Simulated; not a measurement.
# C2H6AlS radical: single points with varied inputs

Aim: run C2H6AlS radical under a spread of inputs, and see what each costs and gives.

Method: the settings change from run to run; program: unnamed code, Gaussian basis.

## 1. The relaxed structure

An earlier PBE0-D4 in a triple-zeta def2 set relaxation fixed the geometry.

10 atoms, charge 0, spin multiplicity 2.

Atoms are counted from 1 here; the program's logs count them from 0.

Bond lengths: C1–Al2 1.966 Å, C1–H5 1.095 Å, C1–H6 1.092 Å, C1–H7 1.094 Å, Al2–S3 2.190 Å, S3–C4 1.820 Å, C4–H8 1.089 Å, C4–H9 1.090 Å, C4–H10 1.089 Å. Angles: Al2–C1–H5 109.5°, Al2–C1–H6 112.4°, Al2–C1–H7 110.1°, H5–C1–H6 107.8°, H5–C1–H7 108.0°, H6–C1–H7 108.8°, C1–Al2–S3 115.8°, Al2–S3–C4 104.3°, S3–C4–H8 108.7°, S3–C4–H9 111.7°, S3–C4–H10 108.9°, H8–C4–H9 109.1°, H8–C4–H10 109.2°, H9–C4–H10 109.2°.

## 2. wPBEh/def2-TZVPP

This run has a point charge of -1.00 e beside it.

in.yaml reads:

```yaml
crystal:
  periodic: [false, false, false]
  atoms:
    - {symbol: C, position_ang: [2.132626, -1.266462, 0.396716]}
    - {symbol: Al, position_ang: [0.815801, 0.193136, 0.385154]}
    - {symbol: S, position_ang: [-1.136044, -0.292997, -0.481097]}
    - {symbol: C, position_ang: [-2.074877, 1.263080, -0.375135]}
    - {symbol: H, position_ang: [2.690130, -1.263737, -0.545558]}
    - {symbol: H, position_ang: [2.853248, -1.169982, 1.211241]}
    - {symbol: H, position_ang: [1.624782, -2.231237, 0.486707]}
    - {symbol: H, position_ang: [-2.980302, 1.086308, 0.204350]}
    - {symbol: H, position_ang: [-1.493546, 2.051848, 0.101871]}
    - {symbol: H, position_ang: [-2.348618, 1.578844, -1.381149]}
basis:
  gaussian: {orbitals: def2-TZVPP, point_charges: [{charge: -1.00, position_ang: [7.280, 0.140, 0.957]}]}
magnetization: {spin_polarized: true, initial_magnetization: 1}
hamiltonian: {xc: {name: wPBEh}}
```

The run is started by

```bash
dft run in.yaml --threads 4 --pin off --events-out ev --progress --plain --max-ram 10444MiB
```

The program printed:

```text
Functional definition: wPBEh
  name "wPBEh"
  cite "Heyd, Scuseria & Ernzerhof, J. Chem. Phys. 118, 8207 (2003) doi:10.1063/1.1564060"
  cite "Krukau, Vydrov, Izmaylov & Scuseria, J. Chem. Phys. 125, 224106 (2006) doi:10.1063/1.2404663"
  cite "Heyd & Scuseria, J. Chem. Phys. 120, 7274 (2004) doi:10.1063/1.1668634"
  cite "Ernzerhof & Perdew, J. Chem. Phys. 109, 3313 (1998) doi:10.1063/1.476928"
  cite "Perdew, Burke & Ernzerhof, Phys. Rev. Lett. 77, 3865 (1996) doi:10.1103/PhysRevLett.77.3865"
  parent pbe
  parameter a = 0.25
  parameter omega = 0.11/bohr
  exchange = wpbe_x - a*pbe_x_sr(omega) + a*exact_x_sr(omega)
  correlation = pbe_c
1329 factors; their error is unknown
118 factors; integrals over basis functions are off by at most 4.6e-7 eV
mean field evaluation 1: about -19585.9577 eV, gradient 4.9e1 eV
mean field evaluation 2: about -19574.7203 eV, gradient 6.1e1 eV
mean field evaluation 4: about -19597.3351 eV, gradient 3.1e0 eV
mean field evaluation 8: about -19597.3924 eV, gradient 2.8e-1 eV
mean field evaluation 16: about -19597.3926 eV, gradient 7.4e-5 eV
mean field -19597.39264935 eV, -720.1908962736 hartree, gradient 2.7e-5 eV, S^2 0.752768; 0 other end points of the search recorded, 0 dependent functions left out
reference -19597.39269545 eV, -720.1908979679 hartree; 24, 23 occupied and 206, 207 virtual orbitals, 1329 factors
Total energy: -19597.39269545 eV, -720.1908979679 hartree
```

It took 5 s on 4 threads of Arm Neoverse V1, shared host; peak memory 0.75 GiB.

⟨S²⟩ 0.753.

## 3. wB97X/aug-cc-pVTZ

Changes to in.yaml since step 2:

```diff
@@ -14,4 +14,5 @@
 basis:
-  gaussian: {orbitals: def2-TZVPP, point_charges: [{charge: -1.00, position_ang: [7.280, 0.140, 0.957]}]}
+  gaussian: {orbitals: aug-cc-pVTZ}
 magnetization: {spin_polarized: true, initial_magnetization: 1}
-hamiltonian: {xc: {name: wPBEh}}
+hamiltonian: {xc: {name: wB97X}}
+output: {forces: true}
```

Same command.

The program printed, shortened:

```text
Functional definition: wB97X
  name "wB97X"
  cite "Chai & Head-Gordon, J. Chem. Phys. 128, 084106 (2008) doi:10.1063/1.2834918"
  cite "Becke, J. Chem. Phys. 107, 8554 (1997) doi:10.1063/1.475007"
[...]
  # The coefficients of nought are those of the uniform gas.
[...]
      + exact_x_lr(omega)
[...]
      + integral(e_c_pw_opposite_spin*poly(b97_u_opposite, 1, cos1, cos2, cos3, cos4))
1476 factors; their error is unknown
565 factors; integrals over basis functions are off by at most 3.6e-5 eV
[...]
mean field -19605.02484778 eV, -720.4713743926 hartree, gradient 6.3e-5 eV, S^2 0.752830; 0 other end points of the search recorded, 0 dependent functions left out
[...]
reference -19605.02480423 eV, -720.4713727922 hartree; 24, 23 occupied and 306, 307 virtual orbitals, 1476 factors
Total energy: -19605.02480423 eV, -720.4713727922 hartree
Atom 0 at     2.132626    -1.266462     0.396716 Å, force     0.061910    -0.024917     0.012726 eV/Å
Atom 1 at     0.815801     0.193136     0.385154 Å, force     0.027674    -0.045168    -0.004251 eV/Å
Atom 2 at    -1.136044    -0.292997    -0.481097 Å, force     0.024928    -0.015697     0.004046 eV/Å
Atom 3 at    -2.074877     1.263080    -0.375135 Å, force    -0.095742     0.081502    -0.008761 eV/Å
Atom 4 at     2.690130    -1.263737    -0.545558 Å, force    -0.033242    -0.006232     0.069938 eV/Å
Atom 5 at     2.853248    -1.169982     1.211241 Å, force    -0.039054    -0.024267    -0.064957 eV/Å
Atom 6 at     1.624782    -2.231237     0.486707 Å, force     0.032696     0.064814    -0.005795 eV/Å
Atom 7 at    -2.980302     1.086308     0.204350 Å, force     0.068810     0.033169    -0.050682 eV/Å
Atom 8 at    -1.493546     2.051848     0.101871 Å, force    -0.061440    -0.051747    -0.040319 eV/Å
Atom 9 at    -2.348618     1.578844    -1.381149 Å, force     0.013461    -0.011459     0.088054 eV/Å
Dipole moment:     0.097240     0.232964     0.102204 e Å
```

Wall time 31 s (4 threads of Arm Neoverse V1, shared host); peak memory 1.8 GiB.

Largest force 0.126 eV/Å, dipole 1.31 D, ⟨S²⟩ 0.753.

## 4. SVWN5/cc-pVTZ-DK

Changes to in.yaml since step 3:

```diff
@@ -14,5 +14,4 @@
 basis:
-  gaussian: {orbitals: aug-cc-pVTZ}
+  gaussian: {orbitals: cc-pVTZ-DK}
 magnetization: {spin_polarized: true, initial_magnetization: 1}
-hamiltonian: {xc: {name: wB97X}}
-output: {forces: true}
+hamiltonian: {xc: {name: SVWN5}}
```

Same command.

The program printed:

```text
Functional definition: SVWN5
  name "SVWN5"
  cite "Dirac, Proc. Camb. Phil. Soc. 26, 376 (1930) doi:10.1017/S0305004100016108"
  cite "Slater, Phys. Rev. 81, 385 (1951) doi:10.1103/PhysRev.81.385"
  cite "Vosko, Wilk & Nusair, Can. J. Phys. 58, 1200 (1980) doi:10.1139/p80-159"
  exchange = slater_x
  correlation = vwn5_c
1230 factors; their error is unknown
mean field evaluation 1: about -19543.9128 eV, gradient 6.1e1 eV
mean field evaluation 2: about -19507.4724 eV, gradient 8.9e1 eV
mean field evaluation 4: about -19560.8789 eV, gradient 7.2e0 eV
mean field evaluation 8: about -19561.1887 eV, gradient 1.9e-1 eV
mean field evaluation 16: about -19561.1559 eV, gradient 3.3e-4 eV
mean field -19561.15593287 eV, -718.8592215053 hartree, gradient 3.1e-5 eV, S^2 0.751610; 0 other end points of the search recorded, 0 dependent functions left out
reference -19561.15597328 eV, -718.8592229905 hartree; 24, 23 occupied and 188, 189 virtual orbitals, 1230 factors
Total energy: -19561.15597328 eV, -718.8592229905 hartree
Relativity: scalar
```

Run time: 1.6 s. Hardware: 4 threads of Arm Neoverse V1, shared host.

⟨S²⟩ 0.752.

## 5. B3LYP5/def2-mTZVPP

Options: a point charge of 2.00 e beside it, the search for lower states set to full.

Changes to in.yaml since step 4:

```diff
@@ -14,4 +14,6 @@
 basis:
-  gaussian: {orbitals: cc-pVTZ-DK}
+  gaussian: {orbitals: def2-mTZVPP, point_charges: [{charge: 2.00, position_ang: [5.664, 0.383, 0.121]}]}
 magnetization: {spin_polarized: true, initial_magnetization: 1}
-hamiltonian: {xc: {name: SVWN5}}
+hamiltonian: {xc: {name: B3LYP5}}
+scf: {lower_state_search: full}
+output: {forces: true}
```

Launched as before.

The program printed, shortened:

```text
Functional definition: B3LYP5
  name "B3LYP5"
  cite "Stephens, Devlin, Chabalowski & Frisch, J. Phys. Chem. 98, 11623 (1994) doi:10.1021/j100096a001"
  cite "Becke, Phys. Rev. A 38, 3098 (1988) doi:10.1103/PhysRevA.38.3098"
  cite "Lee, Yang & Parr, Phys. Rev. B 37, 785 (1988) doi:10.1103/PhysRevB.37.785"
  cite "Vosko, Wilk & Nusair, Can. J. Phys. 58, 1200 (1980) doi:10.1139/p80-159"
[...]
1079 factors; integrals over basis functions are off by at most 1.1e-3 eV
[...]
mean field -19602.31472868 eV, -720.3717793529 hartree, gradient 6.5e-5 eV, S^2 0.752324; 2 other end points of the search recorded, 0 dependent functions left out
[...]
reference -19602.31499447 eV, -720.3717891203 hartree; 24, 23 occupied and 93, 94 virtual orbitals, 1079 factors
Total energy: -19602.31499447 eV, -720.3717891203 hartree
Atom 0 at     2.132626    -1.266462     0.396716 Å, force     0.799086     0.054192    -0.080985 eV/Å
Atom 1 at     0.815801     0.193136     0.385154 Å, force    -0.571494     0.268313    -0.230628 eV/Å
Atom 2 at    -1.136044    -0.292997    -0.481097 Å, force     0.682905    -0.344771     0.195382 eV/Å
Atom 3 at    -2.074877     1.263080    -0.375135 Å, force    -0.380682     0.638988     0.023143 eV/Å
Atom 4 at     2.690130    -1.263737    -0.545558 Å, force    -0.084712    -0.149801    -0.374285 eV/Å
Atom 5 at     2.853248    -1.169982     1.211241 Å, force    -0.012870    -0.134833     0.420804 eV/Å
Atom 6 at     1.624782    -2.231237     0.486707 Å, force     0.163319    -0.099428     0.017986 eV/Å
Atom 7 at    -2.980302     1.086308     0.204350 Å, force     0.028485    -0.027683    -0.001182 eV/Å
Atom 8 at    -1.493546     2.051848     0.101871 Å, force    -0.104937     0.004885    -0.030197 eV/Å
Atom 9 at    -2.348618     1.578844    -1.381149 Å, force     0.008079    -0.030360     0.004860 eV/Å
Dipole moment:    -0.988021     0.262564     0.026965 e Å
```

It took 4.5 s on 4 threads of Arm Neoverse V1, shared host.

Largest force 0.805 eV/Å, dipole 4.91 D, ⟨S²⟩ 0.752.

## 6. PBEsol/STO-3G

Options: charge -1, multiplicity 1, atoms shaken by 0.15 Å, D4 dispersion.

in.yaml reads:

```yaml
crystal:
  periodic: [false, false, false]
  atoms:
    - {symbol: C, position_ang: [1.962174, -1.481390, 0.510967]}
    - {symbol: Al, position_ang: [1.043458, -0.098380, 0.330332]}
    - {symbol: S, position_ang: [-1.245976, -0.184183, -0.468362]}
    - {symbol: C, position_ang: [-2.017293, 1.294344, -0.319961]}
    - {symbol: H, position_ang: [2.651821, -1.148746, -0.519916]}
    - {symbol: H, position_ang: [2.980036, -1.314820, 1.174273]}
    - {symbol: H, position_ang: [1.805598, -2.357514, 0.704259]}
    - {symbol: H, position_ang: [-2.740733, 1.027803, 0.302065]}
    - {symbol: H, position_ang: [-1.512736, 1.991389, 0.030819]}
    - {symbol: H, position_ang: [-2.263572, 1.628315, -1.150554]}
basis:
  gaussian: {orbitals: STO-3G}
total_charge: -1
hamiltonian: {xc: {name: PBEsol}, dispersion: d4}
output: {forces: true}
```

Launched as before.

The program printed, shortened:

```text
Functional definition: PBEsol
  name "PBEsol"
  cite "Perdew et al., Phys. Rev. Lett. 100, 136406 (2008) doi:10.1103/PhysRevLett.100.136406"
  cite "Perdew, Burke & Ernzerhof, Phys. Rev. Lett. 77, 3865 (1996) doi:10.1103/PhysRevLett.77.3865"
  parent pbesol
[...]
414 factors; integrals over basis functions are off by at most 6.2e-5 eV
[...]
mean field -19314.23951622 eV, -709.7852105595 hartree, gradient 4.5e-6 eV, S^2 0.000000; 0 other end points of the search recorded, 0 dependent functions left out
[...]
reference -19314.23953996 eV, -709.7852114319 hartree; 24, 24 occupied and 10, 10 virtual orbitals, 414 factors
Total energy: -19314.31895742 eV, -709.7881299696 hartree
Atom 0 at     1.962174    -1.481390     0.510967 Å, force    11.270422     5.292982    -2.111050 eV/Å
Atom 1 at     1.043458    -0.098380     0.330332 Å, force    -4.673499    11.147064    -0.339870 eV/Å
Atom 2 at    -1.245976    -0.184183    -0.468362 Å, force     3.340745    -6.757186    -1.100965 eV/Å
Atom 3 at    -2.017293     1.294344    -0.319961 Å, force     0.382537    -6.941446     2.659491 eV/Å
Atom 4 at     2.651821    -1.148746    -0.519916 Å, force    -2.375452    -1.971928     1.855046 eV/Å
Atom 5 at     2.980036    -1.314820     1.174273 Å, force    -2.926555     0.179594    -0.713954 eV/Å
Atom 6 at     1.805598    -2.357514     0.704259 Å, force    -1.820420   -13.074503     1.321482 eV/Å
Atom 7 at    -2.740733     1.027803     0.302065 Å, force    -5.135037     0.319569     3.145138 eV/Å
Atom 8 at    -1.512736     1.991389     0.030819 Å, force     6.115655     8.084649     4.991869 eV/Å
Atom 9 at    -2.263572     1.628315    -1.150554 Å, force    -4.178396     3.721204    -9.707188 eV/Å
Dipole moment:    -0.193137     0.020927    -0.041926 e Å
```

Run time: 0.45 s. Hardware: 4 threads of Arm Neoverse V1, shared host.

Largest force 13.267 eV/Å.

(Continued in part 2 of 2.)
